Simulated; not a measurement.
# Ni on a Ga site in GaP, part 4 of 4

Aim: make a Ni on a Ga site in a supercell of 16 atoms of GaP, relax it, in the charges +1, 0, -1, and find its formation energy, moment and surroundings.

DFT PBE, scalar-relativistic, plane waves, PAW.

## 15. More of the same log: Ni on a Ga site (b), charge -1, atoms relaxed at the host's cell, started again with a moment of 4 muB

The log, continued:

```text
relax step   2: F+E_penalty+E_count = -38358.52966721 eV  Δ(F+E_penalty+E_count) = -3.930e-6 eV  max|allowed force component| = 1.509e-2 eV/Å  Δτ_max = 0.0000 Å  (6 SCF iters, accepted)
SCF converged after 6 iterations
Magnetization: 2.0000 μB (76.0000 up, 74.0000 down)
Absolute magnetization: 2.2546 μB (∫|ρ↑−ρ↓|, with the PAW one-centre terms)
Spin contamination: 0.0176 ħ² per cell (⟨S²⟩ above its minimum at these occupations)
Per-site moments (μB) at R_I (Å): [(0.6888769290201324, 0.927073576301115), (0.0006584608872195216, 0.987360355615878), (0.000658460887219349, 0.9873603556158771), (0.0006584608872194968, 0.9873603556158783), (0.004005935352075167, 0.9679490645540328), (0.004005935352075345, 0.9679490645540328), (0.00400593535207505, 0.9679490645540328), (-0.0011247381710245065, 0.9747755104721719), (0.05296912216238113, 0.927073576301115), (0.028031923741992402, 0.9747755104721721), (0.028031923741992544, 0.9747755104721719), (0.02803192374199242, 0.9747755104721723), (0.1765422031236309, 0.9526053881523004), (0.17654220312363042, 0.9526053881523), (0.17654220312363073, 0.9526053881523004), (0.023813613711647995, 0.9873603556158771)]
Free energy (F): -38358.529667 eV
Harris-Foulkes:  -38358.529667 eV  (|F-HF|=1.54e-9)
Internal energy: -38358.529667 eV  (E = F + TS)
E sigma→0 (E₀):  -38358.529667 eV
Fermi energy:    7.765169 eV
--- Per-component energies (eV) ---
  E_band       = -914.934173
  E_kinetic    = 1668.454236
  E_local      = -20954.585964  (includes V_loc(G=0)·N_el)
  E_nonlocal   = 3888.600835
  E_hartree    = 9486.735669
  E_xc         = -1065.152629
  E_vxc        = -1007.644288  (∫ρ·V_xc dr)
  E_paw        = -20117.634048  (= ΣΔE_a)
  E_vpaw       = -3483.225257  (= ΣTr[D̂ρ^β])
  E_aug_tail   = -0.000224  (compensation charges beyond the density's cutoff)
  E_ewald      = -11264.947541
  E_smearing   = -0.000000  (= −TS)
  E_closure    = -0.000000  (closes the sum)
  E_deformation_potential = -13.066291  (in the stress; not in F)
  Σ components = -38358.529667   (vs F -38358.529667, Δ=0.00e0)
--- Forces (eV/Å), atoms counted from 1 ---
  atom   1  Ni     0.00000000     0.00000000     0.01509433
  atom   2  Ga     0.00202345     0.00116824    -0.00071274
  atom   3  Ga    -0.00000000    -0.00233648    -0.00071274
  atom   4  Ga    -0.00202345     0.00116824    -0.00071274
  atom   5  Ga    -0.00025534     0.00014742    -0.00342555
  atom   6  Ga    -0.00000000    -0.00029484    -0.00342555
  atom   7  Ga     0.00025534     0.00014742    -0.00342555
  atom   8  Ga    -0.00000000    -0.00000000    -0.01059763
  atom   9  P     -0.00000000     0.00000000    -0.00661200
  atom  10  P     -0.00365020    -0.00210745    -0.00014719
  atom  11  P     -0.00000000     0.00421489    -0.00014719
  atom  12  P      0.00365020    -0.00210745    -0.00014719
  atom  13  P     -0.00343137     0.00198110     0.00402157
  atom  14  P      0.00000000    -0.00396221     0.00402157
  atom  15  P      0.00343137     0.00198110     0.00402157
  atom  16  P      0.00000000     0.00000000     0.00290064
  max |Σ_I F_I| component: 6.38e-6 eV/Å
--- Charged-cell corrections in eV (Makov–Payne, q = -1.000 e, ε = [12.175, 12.175, 12.962]) ---
  F (periodic)     = -38358.529667  (uncorrected; the corrections below are reported, never added to it)
  E_corr1          = +0.237084  (monopole, q²α_M/2ε̄L, of the cell on which ε is isotropic)
  F Makov-Payne    = -38358.292583  (F + E_corr1; no measured alignment; for a localised charge, not one spread in a band: unchecked)
  no potential alignment in this run, which stands beside a crystal: run the host's input off dft write-host-input, and read the two finished runs by dft place-levels (neither reads a slab, a wire or a sheet, whose cell leaves a vacuum)
--- Band table (eV) ---
[... 2 lines left out ...]
--- Relaxed structure (2 steps of the walk, 2 accepted, 0 SCFs on fresh bases) ---
  F+E_penalty+E_count = -38358.52966721 eV   max|allowed force component| = 1.509e-2 eV/Å
  atoms:
    - { symbol: Ni, position: [0.49167230189999994, 0.33333333333333326, 0.16666666666666666] }
    - { symbol: Ga, position: [0.5028128804, 0.8342340982, 0.16846819640000016] }
    - { symbol: Ga, position: [0.5028128804, 0.3315318035999999, 0.6657659017999998] }
    - { symbol: Ga, position: [0.5028128804, 0.8342340982, 0.6657659017999998] }
    - { symbol: Ga, position: [-0.0060820093999999995, 0.16939667186666663, 0.3306033281333334] }
    - { symbol: Ga, position: [-0.0060820093999999995, 0.6612066562666666, 0.3306033281333334] }
    - { symbol: Ga, position: [-0.0060820093999999995, 0.16939667186666663, 0.8387933437333331] }
    - { symbol: Ga, position: [0.0038881896999999996, 0.6666666666666665, 0.8333333333333333] }
    - { symbol: P, position: [0.140168945, 0.33333333333333326, 0.16666666666666666] }
    - { symbol: P, position: [0.1238808371, 0.8329115277, 0.16582305540000003] }
    - { symbol: P, position: [0.1238808371, 0.3341769445999999, 0.6670884722999999] }
    - { symbol: P, position: [0.1238808371, 0.8329115277, 0.6670884723] }
    - { symbol: P, position: [0.6270490627, 0.17408661099999997, 0.32591338900000005] }
    - { symbol: P, position: [0.6270490627, 0.6518267779999999, 0.325913389] }
    - { symbol: P, position: [0.6270490627, 0.17408661099999997, 0.8481732219999999] }
    - { symbol: P, position: [0.6292882510999999, 0.6666666666666665, 0.8333333333333333] }
--- Löwdin populations: 16 sites ---
  site symbol       q [e]    m [muB]
     0     Ni     17.4757     0.6439
     1     Ga     12.9793    -0.0323
     2     Ga     12.9793    -0.0323
     3     Ga     12.9793    -0.0323
     4     Ga     12.9107    -0.0079
     5     Ga     12.9107    -0.0079
     6     Ga     12.9107    -0.0079
     7     Ga     12.8953    -0.0023
     8      P      5.3401     0.0597
     9      P      5.1393     0.0586
    10      P      5.1393     0.0586
    11      P      5.1393     0.0586
    12      P      5.1378     0.3769
    13      P      5.1378     0.3769
    14      P      5.1378     0.3769
    15      P      5.1149     0.0484
  spilling = 0.004483 (of n_electrons = 150.000000)
```

Run time: 4.8 s. Hardware: 4 threads of Arm Neoverse V1, shared host; peak memory 0.58 GiB.

Relaxation path:

```
step  energy from step 1 (eV/cell)  largest force component (eV/Å)
   1                        0.0000                          0.0151
   2                        0.0000                          0.0151
```

Step 1 is the start. Step 2 solves the same geometry again.

The cell's moment is 2.00 μB; within the atoms' spheres the largest parts sit on Ni1 (0.69).

Both starts end within 3 meV of each other, with 2.00 and 2.00 μB.

## 16. Putting the energies together

| charge | E(defect cell) - E(host) (eV) | image and alignment correction (eV) | over the neutral state, Fermi level at the valence top (eV) | formation energy (eV) | moment over the host's (μB) | largest move (Å) | neighbours |
| --- | --- | --- | --- | --- | --- | --- | --- |
| +1 | -2064.658 | 0.007 | -0.605 | -1.15 | 2.00 | 0.20 | 1 P at 2.20 Å, 3 P at 2.26 Å |
| 0 | -2057.241 | 0.000 | 0.000 | -0.54 | 3.00 | 0.16 | 1 P at 2.23 Å, 3 P at 2.28 Å |
| -1 | -2049.708 | 0.291 | 1.017 | 0.48 | 2.00 | 0.10 | 1 P at 2.25 Å, 3 P at 2.31 Å |

Atoms are taken from and returned to the elements' standard states: Ga -3783.020 eV, Ni -5839.721 eV an atom at this level. Charged cells are corrected for image charges with the static dielectric tensor and aligned with the host's potential at far atoms (dft place-levels); the valence top of the host lies at 6.807 eV on the runs' scale, and no band-filling term is added.

```
Fermi level (eV)  charge +1  charge 0  charge -1
            0.00      -1.15     -0.54       0.48
            0.32      -0.82     -0.54       0.15
            0.64      -0.50     -0.54      -0.17
            0.97      -0.18     -0.54      -0.49
            1.29       0.14     -0.54      -0.81
```

## 17. Summary of results

The summary covers parts 1 to 4.

| quantity | value |
| --- | --- |
| formation energy, neutral (Γ alone, not converged) | -0.54 eV |
| moment, neutral (Γ alone) | 3.00 μB |
| nearest atoms after relaxation, one image of each, neutral | 1 P at 2.23 Å, 3 P at 2.28 Å |
| level (+1/0) above the valence top | 0.61 eV |
| level (0/-1) above the valence top | 1.02 eV |

What this shows: The zone centre alone is far too coarse a mesh for this cell, so these numbers show that error and are not the defect's properties. The neutral defect changes the cell's moment by 3.00 μB. Among the charges computed the stable one is +1 at the valence top, changing to 0 at 0.61 eV, changing to -1 at 1.02 eV, in a gap of 1.29 eV. The alignment term, up to 0.23 eV here, is marked as doubtful by the program in a cell of this size. Levels are placed in the host's Kohn-Sham gap, which is usually too small at this level and squeezes them. With 16 host sites the defect feels its images, so energies are good to tenths of an eV at best. A distortion of lower symmetry was not tried.
